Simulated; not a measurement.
# Mg6GaNi: single points about a listed cell

How near equilibrium is the listed cell of Mg6GaNi at this level of theory?

Computed with an electronic-structure code (DFT r2SCAN, scalar-relativistic, plane waves, PAW, unless a step's input says otherwise).

## Step 1: The structure to begin with

It takes space group Amm2 (No. 38, orthorhombic). The conventional cell has a = 4.783 Å, b = 6.174 Å, c = 10.339 Å, α = 90.00°, β = 90.00°, γ = 90.00°. Mg (site symmetry m) has 2 Ni at 2.91 to 3.11 Å and 2 Ga at 2.93 Å and 8 Mg at 2.97 to 3.18 Å as nearest neighbours. Mg (site symmetry mm2) is surrounded by 10 Mg at 2.98 to 3.03 Å and 2 Ni at 3.09 Å. Mg (site symmetry m) is surrounded by 2 Ga at 2.85 to 3.17 Å and 2 Ni at 2.89 Å and 8 Mg at 2.90 to 3.27 Å. Mg (site symmetry mm2) has 10 Mg at 2.97 to 3.04 Å and 2 Ga at 3.09 Å as nearest neighbours. Ga (site symmetry mm2) is surrounded by 10 Mg at 2.85 to 3.17 Å and 2 Ni at 2.94 Å. Ni (site symmetry mm2) is surrounded by 10 Mg at 2.89 to 3.11 Å and 2 Ga at 2.94 Å.

Coordinates:

```
CELL_PARAMETERS angstrom
4.78253 0.00000 0.00000
0.00000 3.08717 5.16962
0.00000 -3.08717 5.16962
ATOMIC_POSITIONS crystal
Mg 0.00000 0.34915 0.83473
Mg 0.00000 0.83473 0.34915
Mg 0.00000 0.33761 0.33761
Mg 0.50000 0.14086 0.67081
Mg 0.50000 0.67081 0.14086
Mg 0.50000 0.16430 0.16430
Ga 0.50000 0.66880 0.66880
Ni 0.00000 0.83374 0.83374
```

The structure comes from the Materials Project (structure only).

## Step 2: Quick check of gap, pressure and forces

input.yaml reads:

```yaml
crystal:
  lattice:
    - [4.782531, 0.0, 0.0]
    - [0.0, 3.0871675, 5.169615]
    - [0.0, -3.0871675, 5.169615]
  atoms:
    - { symbol: Mg, position: [0.0, 0.349151, 0.834727] }
    - { symbol: Mg, position: [0.0, 0.834727, 0.349151] }
    - { symbol: Mg, position: [0.0, 0.337614, 0.337614] }
    - { symbol: Mg, position: [0.5, 0.140862, 0.670812] }
    - { symbol: Mg, position: [0.5, 0.670812, 0.140862] }
    - { symbol: Mg, position: [0.5, 0.164298, 0.164298] }
    - { symbol: Ga, position: [0.5, 0.668799, 0.668799] }
    - { symbol: Ni, position: [0.0, 0.833736, 0.833736], spin: 2.0 }
basis:
  ecutwfc: 500
kpoints:
  mp_grid: { grid: [4, 4, 4] }
hamiltonian:
  xc: r2scan
scf:
  occupations: { method: gaussian, width: 0.1 }
  lower_state_search: "off"
output:
  forces: true
  stress: true
  eigenvalues: true
  populations: true
magnetization:
  spin_polarized: true
```

On the command line:

```bash
dft run input.yaml --threads 1 --pin off --max-ram 2560MiB --backend cpu --events-out ev --progress --plain --runs-dir out
```

Output, shortened:

```text
Warning: RAYON_NUM_THREADS=1 ignored (pool sized by the plan → 1); use --threads N
[...]
Pseudopotentials: kind: paw
Pseudopotential: Mg, paw, valence charge 10, recommended cutoff 500 eV (meta_gga), Mg.paw
Pseudopotential: Ga, paw, valence charge 13, recommended cutoff 500 eV (meta_gga), Ga.paw
Pseudopotential: Ni, paw, valence charge 18, recommended cutoff 500 eV (meta_gga), Ni.paw
Functional definition: r2SCAN
[...]
Crystal: 8 atoms, lattice volume = 152.653 Å³
Basis set: ecut = 500 eV, 3865 PW (Γ), exchange–correlation on 144×180×180 points (64 copies of the dense FFT grid, shifted against one another)
Bands: 56, of which v1, the nominal top of the filled ones, is band 46 counted from 1 (45 counted from 0)
Symmetry: 4 space group operations
Space group: Amm2 (ITA 38), of the structure as read, at distance tolerance 5.3e-5 Å
Magnetic group: BNS 38.187 (UNI 285), of the structure as read, at distance tolerance 5.3e-5 Å
k-points: 21 of 64 (time reversal used)
[...]
Starting moments: Σ|m| = 2 μB on 1 of 8 sites
[...]
SCF iter   1: F=-21189.377812 eV  HF=-21193.070875 eV  |F-HF|=3.69e0  |Δ(HF+E_count)|=         —  Δρ=4.46e-2 (↑4.46e-2 ↓1.53e-2)  dr2=4.61e0  dr2_τ=8.81e-3  dr2_m=4.70e-1  M=1.118 μB ∫|m|=1.780 μB  β_m=0.30  ethr=3.10e-3  ⟨swp⟩=9.1  Hψ=9671  notcnv=0  defer=3
[...]
spin=Collinear: Kerker preconditioning applied to the charge; magnetization (m = ρ↑ − ρ↓) channel mixes plain (no charge-response kernel on spin).
[...]
WARN: the starting moments were not kept: the SCF closed with an absolute magnetisation of 4.4e-5 μB, where they sum to 2 μB in size (1 site). That is at most 0.1 of that sum. Measured as dr2_m measures the in/out step, that magnetisation stands 1.9e-9 eV from none, at or under the [...]
this state was not tested for a lower state beside it, because the mixer in use, unlike msr1, does not test its closes by its own steps (another_mixer; see scf.mixing.algorithm and scf.lower_state_search)
SCF converged after 23 iterations
Magnetization: -0.0000 μB (45.5000 up, 45.5000 down)
Absolute magnetization: 0.0000 μB (∫|ρ↑−ρ↓|, with the PAW one-centre terms)
Spin contamination: 0.0000 ħ² per cell (⟨S²⟩ above its minimum at these occupations)
[...]
Free energy (F): -21193.959902 eV
[...]
E sigma→0 (E₀):  -21193.954574 eV
Entropy (-TS):   -0.010654 eV (-1.332 meV/atom)
Fermi energy:    7.639336 eV
[...]
--- Forces (eV/Å), atoms counted from 1 ---
  atom   1  Mg     0.00000000     0.04049394     0.01371182
  atom   2  Mg     0.00000000    -0.04049394     0.01371182
  atom   3  Mg     0.00000000    -0.00000000     0.03118098
  atom   4  Mg    -0.00000000    -0.09395114     0.00194898
  atom   5  Mg    -0.00000000     0.09395114     0.00194898
  atom   6  Mg    -0.00000000     0.00000000    -0.05914131
  atom   7  Ga    -0.00000000     0.00000000     0.06160887
  atom   8  Ni     0.00000000     0.00000000    -0.06497078
[...]
--- Stress (GPa, compression-positive) ---
       -1.545748       0.000000       0.000000
        0.000000      -1.521727      -0.000000
        0.000000      -0.000000       0.228578
  P = ⅓ Tr σ = -0.9463 GPa (-9.463 kbar)
--- Band table (eV; the first three rows and the last of 42) ---
[...]
--- Löwdin populations: 8 sites ---
  site symbol       q [e]    m [muB]
     0     Mg      9.0665     0.0000
     1     Mg      9.0665     0.0000
     2     Mg      9.3473    -0.0000
     3     Mg      9.0836     0.0000
     4     Mg      9.0836     0.0000
     5     Mg      9.2251     0.0000
     6     Ga     15.2969     0.0000
     7     Ni     18.1403    -0.0000
  spilling = 0.029563 (of n_electrons = 91.000000)
```

Wall time 2.3 min (1 thread of Intel Xeon Platinum 8375C at 2.90GHz (Ice Lake), shared host); peak memory 0.88 GiB.

Site by site:

| atom | Löwdin electrons |
| --- | --- |
| Mg1 | 9.07 |
| Mg2 | 9.07 |
| Mg3 | 9.35 |
| Mg4 | 9.08 |
| Mg5 | 9.08 |
| Mg6 | 9.22 |
| Ga7 | 15.30 |
| Ni8 | 18.14 |

The Löwdin counts miss 2.69 of the 91 electrons, which the atomic orbitals do not span, so they are no charges.

The probe gives pressure -0.9 GPa, largest force 0.09 eV/Å, gap on this mesh none (metal). The gap decides the next run's mesh: 8×8×8 points.

## Step 3: The listed cell as it stands

Edit input.yaml of step 2 so:

```diff
@@ -13,3 +13,3 @@
     - { symbol: Ga, position: [0.5, 0.668799, 0.668799] }
-    - { symbol: Ni, position: [0.0, 0.833736, 0.833736], spin: 2.0 }
+    - { symbol: Ni, position: [0.0, 0.833736, 0.833736] }
 basis:
@@ -17,3 +17,3 @@
 kpoints:
-  mp_grid: { grid: [4, 4, 4] }
+  mp_grid: { grid: [8, 8, 8] }
 hamiltonian:
@@ -22,3 +22,2 @@
   occupations: { method: gaussian, width: 0.1 }
-  lower_state_search: "off"
 output:
@@ -28,3 +27 @@
   populations: true
-magnetization:
-  spin_polarized: true
```

On the command line:

```bash
dft run input.yaml --threads 1 --pin off --max-ram 2560MiB --backend cpu --events-out ev --progress --plain --runs-dir out
```

Output, shortened:

```text
Warning: RAYON_NUM_THREADS=1 ignored (pool sized by the plan → 1); use --threads N
[...]
Pseudopotentials: kind: paw
Pseudopotential: Mg, paw, valence charge 10, recommended cutoff 500 eV (meta_gga), Mg.paw
Pseudopotential: Ga, paw, valence charge 13, recommended cutoff 500 eV (meta_gga), Ga.paw
Pseudopotential: Ni, paw, valence charge 18, recommended cutoff 500 eV (meta_gga), Ni.paw
Functional definition: r2SCAN
[...]
Crystal: 8 atoms, lattice volume = 152.653 Å³
Basis set: ecut = 500 eV, 3865 PW (Γ), exchange–correlation on 144×180×180 points (64 copies of the dense FFT grid, shifted against one another)
Bands: 55, of which v1, the nominal top of the filled ones, is band 46 counted from 1 (45 counted from 0)
Symmetry: 4 space group operations
Space group: Amm2 (ITA 38), of the structure as read, at distance tolerance 5.3e-5 Å
k-points: 105 of 512 (time reversal used)
[...]
  atom   1  Mg     0.00000000    -0.00739386     0.02343970
  atom   2  Mg     0.00000000     0.00739386     0.02343970
  atom   3  Mg     0.00000000    -0.00000000     0.00844110
  atom   4  Mg    -0.00000000    -0.04030353     0.00185503
  atom   5  Mg    -0.00000000     0.04030353     0.00185503
  atom   6  Mg    -0.00000000     0.00000000    -0.03685537
  atom   7  Ga    -0.00000000     0.00000000    -0.00494794
  atom   8  Ni     0.00000000    -0.00000000    -0.01724597
[...]
--- Stress (GPa, compression-positive) ---
       -0.906122       0.000000       0.000000
        0.000000      -1.309369      -0.000000
        0.000000      -0.000000      -0.364301
  P = ⅓ Tr σ = -0.8599 GPa (-8.599 kbar)
--- Band table (eV; the first three rows and the last of 105) ---
[...]
--- Löwdin populations: 8 sites ---
  site symbol       q [e]
     0     Mg      9.0771
     1     Mg      9.0771
     2     Mg      9.3518
     3     Mg      9.0839
     4     Mg      9.0839
     5     Mg      9.2115
     6     Ga     15.2652
     7     Ni     18.1366
  spilling = 0.029811 (of n_electrons = 91.000000)
```

Run time: 2.5 min. Hardware: 1 thread of Intel Xeon Platinum 8375C at 2.90GHz (Ice Lake), shared host; peak memory 1.2 GiB.

Site by site:

| atom | Löwdin electrons |
| --- | --- |
| Mg1 | 9.08 |
| Mg2 | 9.08 |
| Mg3 | 9.35 |
| Mg4 | 9.08 |
| Mg5 | 9.08 |
| Mg6 | 9.21 |
| Ga7 | 15.27 |
| Ni8 | 18.14 |

The Löwdin counts miss 2.71 of the 91 electrons, which the atomic orbitals do not span, so they are no charges.

## Step 4: Summary of results

| step | case | energy (meV/atom) | pressure (GPa) | largest force (eV/Å) | gap on the mesh (eV) |
| --- | --- | --- | --- | --- | --- |
|  | listed cell | 0 | -0.9 | 0.04 | 0.00 |

Energies are counted from the listed cell, with the smearing taken to zero. A gap of 0.00 means none on the mesh at this level.

**Reading.** At the listed geometry the pressure is -0.9 GPa and the largest force 0.04 eV/Å: close to this functional's equilibrium.
